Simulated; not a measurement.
# Al2Ru: substituted relatives, part 2 of 4

Aim: put other elements on the sites of Al2Ru (Al → Ga, Ru → Os; Al → B), relax each crystal within the symmetry of the start, and see how size, gap and stability follow.

DFT PBE, scalar-relativistic, plane waves, PAW.

### 5 The relaxation (Ga2Os)

Changes to input.yaml since step 4:

```diff
@@ -15,3 +15,3 @@
 kpoints:
-  mp_grid: { grid: [6, 6, 6] }
+  mp_grid: { grid: [10, 10, 10] }
 hamiltonian:
@@ -19,3 +19,3 @@
 scf:
-  occupations: { method: gaussian, width: 0.1 }
+  occupations: { method: gaussian, width: 0.02 }
 output:
@@ -24 +24,6 @@
   eigenvalues: true
+relax:
+  adjacent_minimum: "off"
+  f_tol: 0.01
+  max_steps: 60
+  cell: { stress_tol: 0.1 }
```

Command:

```
$ dft run input.yaml --threads 1 --pin off --max-ram 2560MiB --backend cpu --events-out ev --progress --plain --runs-dir out
```

Output:

```text
Warning: RAYON_NUM_THREADS=1 ignored (pool sized by the plan → 1); use --threads N
Engine: dft, x86_64-unknown-linux-gnu
Pseudopotentials: kind: paw
Pseudopotential: Ga, paw, valence charge 13, recommended cutoff 420 eV (normal), Ga.paw
Pseudopotential: Os, paw, valence charge 16, recommended cutoff 420 eV (normal), Os.paw
Functional definition: PBE
  parameter kappa = 0.804
  parameter beta = 0.06672455060314922
  exchange = pbe_x(kappa = kappa, mu = beta*pi^2/3)
  correlation = pbe_c(beta = beta)
Crystal: 6 atoms, lattice volume = 84.277 Å³
Basis set: ecut = 420 eV, 1633 PW (Γ), exchange–correlation on 80×72×64 points (8 copies of the dense FFT grid, shifted against one another)
Bands: 51, of which v1, the nominal top of the filled ones, is band 42 counted from 1 (41 counted from 0)
Symmetry: 8 space group operations
Space group: Fddd (ITA 70), of the structure as read, at distance tolerance 4.4e-5 Å
k-points: 171 of 1000
Non-local potential: Ga, projectors of the file, l = 0: 2, l = 1: 2, l = 2: 3, l = 3: 1
Non-local potential: Os, projectors of the file, l = 0: 3, l = 1: 2, l = 2: 2, l = 3: 1
PAW form: soft (Blöchl's): semilocal exchange-correlation on the pseudo side does not see the compensation charge
PAW one-centre angular grid: Ga, 590 points (default); XC on 64 Gauss nodes
PAW one-centre angular grid: Os, 590 points (default); XC on 64 Gauss nodes
Initial density: superposition of atomic densities (neutral atoms: chi_scale 0, normalization atom), corrected by the library's trained network
Initial wavefunctions: pseudopotential atomic-orbital guess
Functional: x = pbe(κ = 0.804, μ = 0.2195149727645171), c = pbe(β = 0.06672455060314922)
SCF iter   1: F=—  HF=-37901.926674 eV  |F-HF|=—  |Δ(HF+E_count)|=         —  Δρ=2.81e-3  dr2=2.05e-3  ethr=1.77e-3  ⟨swp⟩=6.1  Hψ=29606  notcnv=0  defer=3
preconditioner: auto → Resta (q_TF=auto, 2.727 Å⁻¹)  ε∞=6.3  [insulator: Δε(μ)=0.518 eV  Ē_g=14.444 eV  σ=0.020 eV  W_gap=1.00  n_scr=26 (ndim 8)  ℏωp=33.4 eV  f_vac=0.000  D(μ)=0.00/eV (n_scr^D=0)  ε∞_Penn≈6.3]
SCF iter   2: F=—  HF=-37901.929008 eV  |F-HF|=—  |Δ(HF+E_count)|=   2.33e-3  Δρ=1.64e-3  dr2=6.91e-4  ethr=2.45e-6  ⟨swp⟩=2.0  Hψ=17130  notcnv=0  defer=251
SCF iter   3: F=—  HF=-37901.929823 eV  |F-HF|=—  |Δ(HF+E_count)|=   8.15e-4  Δρ=3.49e-4  dr2=5.18e-5  ethr=8.22e-7  ⟨swp⟩=2.0  Hψ=14024  notcnv=0  defer=251
SCF iter   4: F=—  HF=-37901.929771 eV  |F-HF|=—  |Δ(HF+E_count)|=   5.21e-5  Δρ=8.81e-5  dr2=2.98e-6  ethr=6.17e-8  ⟨swp⟩=2.0  Hψ=13627  notcnv=0  defer=251
SCF iter   5: F=—  HF=-37901.929771 eV  |F-HF|=—  |Δ(HF+E_count)|=   8.16e-7  Δρ=2.80e-5  dr2=2.40e-7  ethr=3.55e-9  ⟨swp⟩=2.3  Hψ=13516  notcnv=0  defer=251
SCF iter   6: F=-37901.929772 eV  HF=-37901.929772 eV  |F-HF|=8.00e-10  |Δ(HF+E_count)|=   2.29e-7  Δρ=3.75e-6  dr2=6.33e-9  ethr=1.19e-10  ⟨swp⟩=7.9  Hψ=36552  notcnv=0
SCF 1 converged in 6 iterations: F = -37901.929772 eV  dr2 = 6.33e-9
relax step   1: F+E_penalty+E_count = -37901.92977168 eV  Δ(F+E_penalty+E_count) = +0.000e0 eV  max|allowed force component| = 3.136e-1 eV/Å  Δτ_max = 0.0000 Å  P = +6.659 GPa  Ω = 84.277 Å³  (6 SCF iters, dr2 threshold 1.00e-7 eV, accepted)
Crystal: 6 atoms, lattice volume = 88.665 Å³
Basis set: ecut = 420 eV, 1711 PW (Γ), exchange–correlation on 80×72×64 points (8 copies of the dense FFT grid, shifted against one another)
Initial density: handed on by an earlier stage of this run
Initial wavefunctions: those handed on with the density
iter 1 solved again at ethr=9.39e-6 eV; its pass at ethr=3.10e-3 eV (dr2=7.88e-3 eV) is discarded
SCF iter   1: F=—  HF=-37902.026565 eV  |F-HF|=—  |Δ(HF+E_count)|=         —  Δρ=3.58e-3  dr2=8.62e-3  ethr=9.39e-6  ⟨swp⟩=2.7  Hψ=47563  notcnv=0
preconditioner: auto → Resta (q_TF=auto, 2.704 Å⁻¹)  ε∞=6.3  [insulator: Δε(μ)=0.589 eV  Ē_g=14.135 eV  σ=0.020 eV  W_gap=1.00  n_scr=26 (ndim 8)  ℏωp=32.5 eV  f_vac=0.000  D(μ)=0.00/eV (n_scr^D=0)  ε∞_Penn≈6.3]
SCF iter   2: F=—  HF=-37902.025061 eV  |F-HF|=—  |Δ(HF+E_count)|=   1.50e-3  Δρ=2.05e-3  dr2=3.09e-3  ethr=9.39e-6  ⟨swp⟩=2.0  Hψ=9439  notcnv=0
SCF iter   3: F=—  HF=-37902.024352 eV  |F-HF|=—  |Δ(HF+E_count)|=   7.09e-4  Δρ=3.08e-4  dr2=4.34e-5  ethr=3.68e-6  ⟨swp⟩=2.9  Hψ=16870  notcnv=0
SCF iter   4: F=—  HF=-37902.024361 eV  |F-HF|=—  |Δ(HF+E_count)|=   9.56e-6  Δρ=1.71e-4  dr2=1.26e-5  ethr=5.16e-8  ⟨swp⟩=2.0  Hψ=14497  notcnv=0
SCF iter   5: F=—  HF=-37902.024349 eV  |F-HF|=—  |Δ(HF+E_count)|=   1.24e-5  Δρ=4.52e-5  dr2=1.22e-6  ethr=1.50e-8  ⟨swp⟩=2.0  Hψ=13636  notcnv=0
SCF iter   6: F=-37902.024348 eV  HF=-37902.024348 eV  |F-HF|=1.55e-8  |Δ(HF+E_count)|=   3.45e-7  Δρ=1.13e-5  dr2=5.33e-8  ethr=7.14e-10  ⟨swp⟩=5.9  Hψ=36535  notcnv=0
SCF 2 converged in 6 iterations: F = -37902.024348 eV  dr2 = 5.33e-8
relax step   2: F+E_penalty+E_count = -37902.02434833 eV  Δ(F+E_penalty+E_count) = -9.458e-2 eV  max|allowed force component| = 8.602e-2 eV/Å  Δτ_max = 0.0140 Å  P = -2.800 GPa  Ω = 88.665 Å³  energy of the carried Pulay correction = -2.374e-3 eV  (6 SCF iters, dr2 threshold 6.00e-7 eV, accepted)
Crystal: 6 atoms, lattice volume = 87.619 Å³
Basis set: ecut = 420 eV, 1701 PW (Γ), exchange–correlation on 80×72×64 points (8 copies of the dense FFT grid, shifted against one another)
iter 1 solved again at ethr=6.42e-7 eV; its pass at ethr=3.10e-3 eV (dr2=5.39e-4 eV) is discarded
SCF iter   1: F=—  HF=-37902.040014 eV  |F-HF|=—  |Δ(HF+E_count)|=         —  Δρ=1.07e-3  dr2=4.28e-4  ethr=6.42e-7  ⟨swp⟩=3.3  Hψ=43677  notcnv=0
preconditioner: auto → Resta (q_TF=auto, 2.709 Å⁻¹)  ε∞=6.3  [insulator: Δε(μ)=0.634 eV  Ē_g=14.192 eV  σ=0.020 eV  W_gap=1.00  n_scr=26 (ndim 8)  ℏωp=32.7 eV  f_vac=0.000  D(μ)=0.00/eV (n_scr^D=0)  ε∞_Penn≈6.3]
SCF iter   2: F=—  HF=-37902.039948 eV  |F-HF|=—  |Δ(HF+E_count)|=   6.69e-5  Δρ=5.67e-4  dr2=1.28e-4  ethr=5.09e-7  ⟨swp⟩=1.0  Hψ=8721  notcnv=0
SCF iter   3: F=—  HF=-37902.039932 eV  |F-HF|=—  |Δ(HF+E_count)|=   1.57e-5  Δρ=7.04e-5  dr2=2.74e-6  ethr=1.52e-7  ⟨swp⟩=2.0  Hψ=14514  notcnv=0
SCF iter   4: F=—  HF=-37902.039933 eV  |F-HF|=—  |Δ(HF+E_count)|=   7.73e-7  Δρ=3.43e-5  dr2=6.39e-7  ethr=3.26e-9  ⟨swp⟩=2.0  Hψ=14208  notcnv=0
iter 5 did not close the SCF: its close was put off for the readings that it lacked (scf_convergence_deferred on its scf_iter line)
SCF iter   5: F=-37902.039932 eV  HF=-37902.039932 eV  |F-HF|=4.08e-8  |Δ(HF+E_count)|=   9.84e-7  Δρ=1.03e-5  dr2=8.57e-8  ethr=7.61e-10  ⟨swp⟩=2.0  Hψ=14424  notcnv=0
SCF iter   6: F=-37902.039932 eV  HF=-37902.039932 eV  |F-HF|=7.01e-9  |Δ(HF+E_count)|=   4.10e-9  Δρ=3.61e-6  dr2=9.42e-9  ethr=1.02e-10  ⟨swp⟩=2.0  Hψ=31936  notcnv=0
SCF 3 converged in 6 iterations: F = -37902.039932 eV  dr2 = 9.42e-9
relax step   3: F+E_penalty+E_count = -37902.03993163 eV  Δ(F+E_penalty+E_count) = -1.558e-2 eV  max|allowed force component| = 5.157e-2 eV/Å  Δτ_max = 0.0058 Å  P = -0.698 GPa  Ω = 87.619 Å³  energy of the carried Pulay correction = -1.819e-3 eV  (6 SCF iters, dr2 threshold 6.00e-7 eV, accepted)
Crystal: 6 atoms, lattice volume = 87.328 Å³
Basis set: ecut = 420 eV, 1677 PW (Γ), exchange–correlation on 80×72×64 points (8 copies of the dense FFT grid, shifted against one another)
iter 1 solved again at ethr=6.74e-7 eV; its pass at ethr=3.10e-3 eV (dr2=5.67e-4 eV) is discarded
SCF iter   1: F=—  HF=-37902.043059 eV  |F-HF|=—  |Δ(HF+E_count)|=         —  Δρ=1.23e-3  dr2=6.92e-4  ethr=6.74e-7  ⟨swp⟩=3.1  Hψ=40911  notcnv=0
preconditioner: auto → Resta (q_TF=auto, 2.711 Å⁻¹)  ε∞=6.3  [insulator: Δε(μ)=0.682 eV  Ē_g=14.217 eV  σ=0.020 eV  W_gap=1.00  n_scr=26 (ndim 8)  ℏωp=32.8 eV  f_vac=0.000  D(μ)=0.00/eV (n_scr^D=0)  ε∞_Penn≈6.3]
SCF iter   2: F=—  HF=-37902.042921 eV  |F-HF|=—  |Δ(HF+E_count)|=   1.39e-4  Δρ=6.45e-4  dr2=2.06e-4  ethr=6.74e-7  ⟨swp⟩=1.0  Hψ=8755  notcnv=0
SCF iter   3: F=—  HF=-37902.042882 eV  |F-HF|=—  |Δ(HF+E_count)|=   3.89e-5  Δρ=8.06e-5  dr2=3.75e-6  ethr=2.46e-7  ⟨swp⟩=2.0  Hψ=14523  notcnv=0
SCF iter   4: F=—  HF=-37902.042883 eV  |F-HF|=—  |Δ(HF+E_count)|=   5.90e-7  Δρ=4.42e-5  dr2=9.12e-7  ethr=4.47e-9  ⟨swp⟩=2.0  Hψ=14247  notcnv=0
iter 5 did not close the SCF: its close was put off for the readings that it lacked (scf_convergence_deferred on its scf_iter line)
SCF iter   5: F=-37902.042881 eV  HF=-37902.042881 eV  |F-HF|=6.19e-9  |Δ(HF+E_count)|=   1.34e-6  Δρ=8.41e-6  dr2=5.65e-8  ethr=1.09e-9  ⟨swp⟩=2.0  Hψ=14330  notcnv=0
SCF iter   6: F=-37902.042881 eV  HF=-37902.042881 eV  |F-HF|=1.14e-9  |Δ(HF+E_count)|=   1.70e-8  Δρ=2.43e-6  dr2=3.91e-9  ethr=6.73e-11  ⟨swp⟩=2.0  Hψ=31936  notcnv=0
SCF 4 converged in 6 iterations: F = -37902.042881 eV  dr2 = 3.91e-9
relax step   4: F+E_penalty+E_count = -37902.04288119 eV  Δ(F+E_penalty+E_count) = -2.950e-3 eV  max|allowed force component| = 6.307e-3 eV/Å  Δτ_max = 0.0069 Å  P = +0.032 GPa  Ω = 87.328 Å³  energy of the carried Pulay correction = -1.664e-3 eV  (6 SCF iters, dr2 threshold 6.00e-7 eV, accepted)
Crystal: 6 atoms, lattice volume = 87.349 Å³
iter 1 solved again at ethr=1.10e-8 eV; its pass at ethr=3.10e-3 eV (dr2=9.22e-6 eV) is discarded
SCF iter   1: F=—  HF=-37902.042862 eV  |F-HF|=—  |Δ(HF+E_count)|=         —  Δρ=1.96e-4  dr2=1.16e-5  ethr=1.10e-8  ⟨swp⟩=3.1  Hψ=42578  notcnv=0
preconditioner: auto → Resta (q_TF=auto, 2.711 Å⁻¹)  ε∞=6.3  [insulator: Δε(μ)=0.685 eV  Ē_g=14.215 eV  σ=0.020 eV  W_gap=1.00  n_scr=26 (ndim 8)  ℏωp=32.8 eV  f_vac=0.000  D(μ)=0.00/eV (n_scr^D=0)  ε∞_Penn≈6.3]
SCF iter   2: F=—  HF=-37902.042859 eV  |F-HF|=—  |Δ(HF+E_count)|=   2.59e-6  Δρ=1.01e-4  dr2=3.25e-6  ethr=1.10e-8  ⟨swp⟩=1.0  Hψ=8721  notcnv=0
SCF iter   3: F=—  HF=-37902.042859 eV  |F-HF|=—  |Δ(HF+E_count)|=   5.22e-7  Δρ=9.66e-6  dr2=6.24e-8  ethr=3.87e-9  ⟨swp⟩=2.0  Hψ=14453  notcnv=0
iter 4 did not close the SCF: its close was put off for the readings that it lacked (scf_convergence_deferred on its scf_iter line)
SCF iter   4: F=-37902.042859 eV  HF=-37902.042859 eV  |F-HF|=4.74e-8  |Δ(HF+E_count)|=   1.53e-8  Δρ=5.42e-6  dr2=1.36e-8  ethr=7.43e-11  ⟨swp⟩=2.0  Hψ=14450  notcnv=0
iter 5 did not close the SCF: its close was put off for the readings that it lacked (scf_convergence_deferred on its scf_iter line)
SCF iter   5: F=-37902.042859 eV  HF=-37902.042859 eV  |F-HF|=2.47e-10  |Δ(HF+E_count)|=   1.84e-8  Δρ=1.31e-6  dr2=1.14e-9  ethr=1.62e-11  ⟨swp⟩=2.0  Hψ=14268  notcnv=0
SCF iter   6: F=-37902.042859 eV  HF=-37902.042859 eV  |F-HF|=2.18e-11  |Δ(HF+E_count)|=  3.20e-10  Δρ=4.12e-7  dr2=9.41e-11  ethr=1.36e-12  ⟨swp⟩=2.1  Hψ=26194  notcnv=0
SCF 5 converged in 6 iterations: F = -37902.042859 eV  dr2 = 9.41e-11
relax step   5: F+E_penalty+E_count = -37902.04285875 eV  Δ(F+E_penalty+E_count) = +2.244e-5 eV  max|allowed force component| = 7.975e-3 eV/Å  Δτ_max = 0.0011 Å  P = -0.036 GPa  Ω = 87.349 Å³  energy of the carried Pulay correction = -1.675e-3 eV  (6 SCF iters, dr2 threshold 4.76e-8 eV, rejected (line search))
Crystal: 6 atoms, lattice volume = 87.338 Å³
iter 1 solved again at ethr=3.51e-9 eV; its pass at ethr=3.10e-3 eV (dr2=2.95e-6 eV) is discarded
SCF iter   1: F=—  HF=-37902.042906 eV  |F-HF|=—  |Δ(HF+E_count)|=         —  Δρ=1.13e-4  dr2=3.61e-6  ethr=3.51e-9  ⟨swp⟩=3.1  Hψ=42018  notcnv=0
preconditioner: auto → Resta (q_TF=auto, 2.711 Å⁻¹)  ε∞=6.3  [insulator: Δε(μ)=0.680 eV  Ē_g=14.215 eV  σ=0.020 eV  W_gap=1.00  n_scr=26 (ndim 8)  ℏωp=32.8 eV  f_vac=0.000  D(μ)=0.00/eV (n_scr^D=0)  ε∞_Penn≈6.3]
SCF iter   2: F=—  HF=-37902.042906 eV  |F-HF|=—  |Δ(HF+E_count)|=   9.45e-7  Δρ=5.80e-5  dr2=9.77e-7  ethr=3.51e-9  ⟨swp⟩=1.0  Hψ=8721  notcnv=0
SCF iter   3: F=—  HF=-37902.042905 eV  |F-HF|=—  |Δ(HF+E_count)|=   1.28e-7  Δρ=5.19e-6  dr2=1.82e-8  ethr=1.16e-9  ⟨swp⟩=2.0  Hψ=14397  notcnv=0
SCF iter   4: F=—  HF=-37902.042905 eV  |F-HF|=—  |Δ(HF+E_count)|=   5.37e-9  Δρ=2.82e-6  dr2=3.44e-9  ethr=2.16e-11  ⟨swp⟩=2.0  Hψ=14508  notcnv=0
SCF iter   5: F=—  HF=-37902.042905 eV  |F-HF|=—  |Δ(HF+E_count)|=   4.78e-9  Δρ=7.44e-7  dr2=3.88e-10  ethr=4.10e-12  ⟨swp⟩=2.0  Hψ=14238  notcnv=0
SCF iter   6: F=-37902.042905 eV  HF=-37902.042905 eV  |F-HF|=0.00e0  |Δ(HF+E_count)|=  7.28e-11  Δρ=2.34e-7  dr2=3.08e-11  ethr=1.00e-12  ⟨swp⟩=4.5  Hψ=31049  notcnv=0
SCF 6 converged in 6 iterations: F = -37902.042905 eV  dr2 = 3.08e-11
relax step   6: F+E_penalty+E_count = -37902.04290540 eV  Δ(F+E_penalty+E_count) = -2.421e-5 eV  max|allowed force component| = 1.544e-4 eV/Å  Δτ_max = 0.0005 Å  P = -0.001 GPa  Ω = 87.338 Å³  energy of the carried Pulay correction = -1.669e-3 eV  (6 SCF iters, accepted)
Basis set: ecut = 420 eV, 1677 PW (Γ), exchange–correlation on 90×72×72 points (8 copies of the dense FFT grid, shifted against one another)
Initial wavefunctions: pseudopotential atomic-orbital guess (no wavefunctions were taken with the density)
iter 1 solved again at ethr=3.83e-8 eV; its pass at ethr=3.10e-3 eV (dr2=3.22e-5 eV) is discarded
SCF iter   1: F=—  HF=-37902.042982 eV  |F-HF|=—  |Δ(HF+E_count)|=         —  Δρ=8.40e-4  dr2=1.38e-5  ethr=3.83e-8  ⟨swp⟩=3.0  Hψ=54787  notcnv=0
preconditioner: auto → Resta (q_TF=auto, 2.711 Å⁻¹)  ε∞=6.3  [insulator: Δε(μ)=0.680 eV  Ē_g=14.216 eV  σ=0.020 eV  W_gap=1.00  n_scr=26 (ndim 8)  ℏωp=32.8 eV  f_vac=0.000  D(μ)=0.00/eV (n_scr^D=0)  ε∞_Penn≈6.3]
SCF iter   2: F=—  HF=-37902.044151 eV  |F-HF|=—  |Δ(HF+E_count)|=   1.17e-3  Δρ=4.28e-4  dr2=4.31e-6  ethr=1.64e-8  ⟨swp⟩=2.0  Hψ=12149  notcnv=0
SCF iter   3: F=—  HF=-37902.044551 eV  |F-HF|=—  |Δ(HF+E_count)|=   4.00e-4  Δρ=4.61e-5  dr2=1.06e-7  ethr=5.13e-9  ⟨swp⟩=2.0  Hψ=12148  notcnv=0
SCF iter   4: F=—  HF=-37902.044555 eV  |F-HF|=—  |Δ(HF+E_count)|=   3.99e-6  Δρ=6.20e-6  dr2=7.13e-9  ethr=1.26e-10  ⟨swp⟩=2.0  Hψ=14532  notcnv=0
SCF iter   5: F=—  HF=-37902.044555 eV  |F-HF|=—  |Δ(HF+E_count)|=   6.08e-8  Δρ=7.85e-7  dr2=1.59e-10  ethr=8.49e-12  ⟨swp⟩=2.0  Hψ=13435  notcnv=0
SCF iter   6: F=-37902.044555 eV  HF=-37902.044555 eV  |F-HF|=1.31e-10  |Δ(HF+E_count)|=  5.97e-10  Δρ=3.16e-7  dr2=9.22e-12  ethr=1.00e-12  ⟨swp⟩=4.1  Hψ=29573  notcnv=0
SCF 7 converged in 6 iterations: F = -37902.044555 eV  dr2 = 9.22e-12
relax step   7: F+E_penalty+E_count = -37902.04455545 eV  Δ(F+E_penalty+E_count) = -1.650e-3 eV  max|allowed force component| = 7.643e-5 eV/Å  Δτ_max = 0.0000 Å  P = -0.003 GPa  Ω = 87.338 Å³  stress off target by 7.20e-3 GPa  SCF on the basis re-selected at this cell (its energy is not comparable with the rows above)  (6 SCF iters)
basis re-selected at this cell: Δ(F+E_penalty+E_count) = -1.650e-3 eV, ΔP = -0.002 GPa vs the last step (what re-selecting the basis moved, of the pressure what is left beyond the Pulay correction that the steps carried, after the strain that the cell walked since its last selection, with what the two solves' SCF thresholds leave and, on support functions, any second-order correction that the steps lacked; it is no measure of the basis error at this ecutwfc). The dense FFT grid was sized anew with the basis: this SCF ran on 45×36×36 points, the steps before it on 40×36×32, so part of this shift can come from that change (see relax.cell in the input reference). This SCF's stress stands 7.20e-3 GPa from its target on what of the cell is left free (relax.cell.stress_tol is 1.00e-1 GPa) and its largest allowed force component is 7.64e-5 eV/Å (relax.f_tol is 1.00e-2 eV/Å): within both
SCF converged after 6 iterations
Free energy (F): -37902.044555 eV
Harris-Foulkes:  -37902.044555 eV  (|F-HF|=1.31e-10)
Internal energy: -37902.044555 eV  (E = F + TS)
E sigma→0 (E₀):  -37902.044555 eV
Fermi energy:    17.200438 eV
--- Per-component energies (eV) ---
  E_band       = -163.740656
  E_kinetic    = 1597.642885
  E_local      = -8123.359768  (includes V_loc(G=0)·N_el)
  E_nonlocal   = 1694.274056
  E_hartree    = 3769.482114
  E_xc         = -813.143156
  E_vxc        = -804.809559  (∫ρ·V_xc dr)
  E_paw        = -25980.483235  (= ΣΔE_a)
  E_vpaw       = -2066.452010  (= ΣTr[D̂ρ^β])
  E_aug_tail   = -0.000585  (compensation charges beyond the density's cutoff)
  E_ewald      = -10046.456867
  E_smearing   = -0.000000  (= −TS)
  E_closure    = -0.000000  (closes the sum)
  Σ components = -37902.044555   (vs F -37902.044555, Δ=0.00e0)
--- Forces (eV/Å), atoms counted from 1 ---
  atom   1  Ga     0.00000000     0.00007643    -0.00000000
  atom   2  Ga    -0.00000000    -0.00007643     0.00000000
  atom   3  Ga    -0.00000000    -0.00007643     0.00000000
  atom   4  Ga     0.00000000     0.00007643     0.00000000
  atom   5  Os    -0.00000000    -0.00000000     0.00000000
  atom   6  Os     0.00000000     0.00000000    -0.00000000
  max |Σ_I F_I| component: 0.00e0 eV/Å
--- Stress (GPa, compression-positive) ---
       -0.007197      -0.000000       0.000000
       -0.000000       0.003900       0.000000
        0.000000       0.000000      -0.006856
  P = ⅓ Tr σ = -0.0034 GPa (-0.034 kbar)
--- Band table (eV; the first three rows and the last of 171) ---
  k-point 0: bands = ["-68.6902", "-68.6855", "-28.2683", "-28.2008", "-28.1591", "-28.1365", "-28.1268", "-28.0997", "1.8735", "1.9145", "1.9563", "2.0044", "2.0791", "2.0940", "2.1105", "2.1455", "2.1491", "2.1683", "2.1845", "2.1934", "2.2220", "2.2226", "2.2239", "2.2369", "2.2591", "2.3129", "2.3563", "2.4632", "4.7667", "10.1955", "12.3355", "12.3668", "12.4256", "12.9112", "13.2058", "13.7146", "13.8851", "14.0644", "15.1650", "15.2573", "16.4020", "16.8608", "18.8934", "19.9614", "20.0594", "20.0706", "20.2005", "20.4861", "20.5152", "20.5153", "20.5374"]
  k-point 1: bands = ["-68.6902", "-68.6856", "-28.2674", "-28.2030", "-28.1577", "-28.1364", "-28.1267", "-28.1002", "1.8737", "1.9237", "1.9377", "2.0288", "2.0530", "2.0776", "2.1247", "2.1329", "2.1400", "2.1639", "2.1707", "2.2025", "2.2129", "2.2253", "2.2513", "2.2559", "2.2722", "2.3132", "2.3532", "2.4572", "4.8890", "10.1826", "11.6117", "12.0259", "12.5490", "13.4270", "13.6263", "13.7368", "13.9521", "14.0916", "14.9289", "15.3711", "16.3223", "16.3578", "18.9301", "19.0451", "19.5223", "19.8753", "20.3283", "20.4590", "21.0474", "21.3319", "21.9111"]
  k-point 2: bands = ["-68.6899", "-68.6858", "-28.2650", "-28.2087", "-28.1545", "-28.1359", "-28.1265", "-28.1019", "1.8746", "1.9202", "1.9470", "2.0091", "2.0409", "2.0551", "2.1038", "2.1125", "2.1457", "2.1617", "2.1702", "2.2106", "2.2189", "2.2417", "2.2617", "2.2778", "2.3105", "2.3215", "2.3461", "2.4420", "5.2540", "10.1053", "10.7479", "11.7039", "12.5253", "13.4293", "13.5954", "13.9900", "14.2645", "14.6703", "14.8694", "15.2302", "15.6869", "16.2475", "18.2799", "18.8709", "19.1077", "19.5539", "20.5044", "20.5647", "22.0615", "22.2410", "22.7166"]
  k-point 170: bands = ["-68.6879", "-68.6879", "-28.2360", "-28.2360", "-28.1519", "-28.1519", "-28.1094", "-28.1094", "1.8810", "1.8810", "2.0197", "2.0197", "2.0694", "2.0694", "2.1195", "2.1195", "2.1594", "2.1594", "2.1625", "2.1625", "2.2387", "2.2387", "2.2923", "2.2923", "2.2960", "2.2960", "2.3845", "2.3845", "6.8975", "6.8975", "11.6631", "11.6631", "13.2663", "13.2663", "13.3031", "13.3031", "14.1332", "14.1332", "15.5218", "15.5218", "15.8926", "15.8926", "19.6263", "19.6263", "19.9346", "19.9346", "20.3031", "20.3031", "22.6002", "22.6002", "22.7295"]
--- Relaxed structure (6 steps of the walk, 5 accepted, 1 SCFs on fresh bases) ---
  F+E_penalty+E_count = -37902.04455545 eV   max|allowed force component| = 7.643e-5 eV/Å   (the final SCF, on the basis selected at the relaxed cell)
  cell:  # Å, volume = 87.3376 Å³
    - [-2.40486082304773e-33, 4.168939549045897, 4.388603126238552]
    - [2.38681802668102, 7.071394975119201e-18, 4.388603126238552]
    - [2.38681802668102, 4.168939549045897, 6.4449038348378145e-18]
  atoms:
    - { symbol: Ga, position: [0.0823863175323355, 0.4176136824676645, 0.0823863175323355] }
    - { symbol: Ga, position: [0.41761368246766445, 0.08238631753233555, 0.4176136824676644] }
    - { symbol: Ga, position: [0.1676136824676645, 0.8323863175323355, 0.1676136824676645] }
    - { symbol: Ga, position: [0.8323863175323355, 0.1676136824676645, 0.8323863175323356] }
    - { symbol: Os, position: [0.7499999999999999, 0.7500000000000003, 0.7499999999999999] }
    - { symbol: Os, position: [0.5, 0.5, 0.5] }
```

Run time: 8.4 min. Hardware: 1 thread of Intel Xeon Platinum 8175M at 2.50GHz (Skylake/Cascade Lake), shared host; peak memory 0.86 GiB.

Step by step:

| step | energy from step 1 (eV/cell) | largest force component (eV/Å) | pressure (GPa) | volume (Å³) |
| --- | --- | --- | --- | --- |
| 1 | 0.0000 | 0.3136 | 6.66 | 84.28 |
| 2 | -0.0946 | 0.0860 | -2.80 | 88.67 |
| 3 | -0.1102 | 0.0516 | -0.70 | 87.62 |
| 4 | -0.1131 | 0.0063 | 0.03 | 87.33 |
| 5 | -0.1131 | 0.0080 | -0.04 | 87.35 |
| 6 | -0.1131 | 0.0002 | 0.00 | 87.34 |
| 7 | -0.1148 | 0.0001 | 0.00 | 87.34 |

Step 1 is the start. Step 7 repeats the geometry before it on a plane-wave basis chosen anew for that cell, so its energy need not be comparable with the rows above. Step 5 was tried and not accepted.

Lengths and angles in the start's conventional setting:

|  | before | after | change |
| --- | --- | --- | --- |
| a (Å) | 4.738 | 4.774 | +0.7 % |
| b (Å) | 8.053 | 8.338 | +3.5 % |
| c (Å) | 8.835 | 8.777 | -0.7 % |
| volume (Å³/atom) | 14.05 | 14.56 | +3.6 % |
| shortest distance (Å) | 2.586 | 2.591 | +0.2 % |
| space group (0.01 Å) | Fddd | Fddd | same |

Forces and stress were held to the start's 8 operations: a distortion of lower symmetry was not tested.

(Part 2 of 4 ends here.)
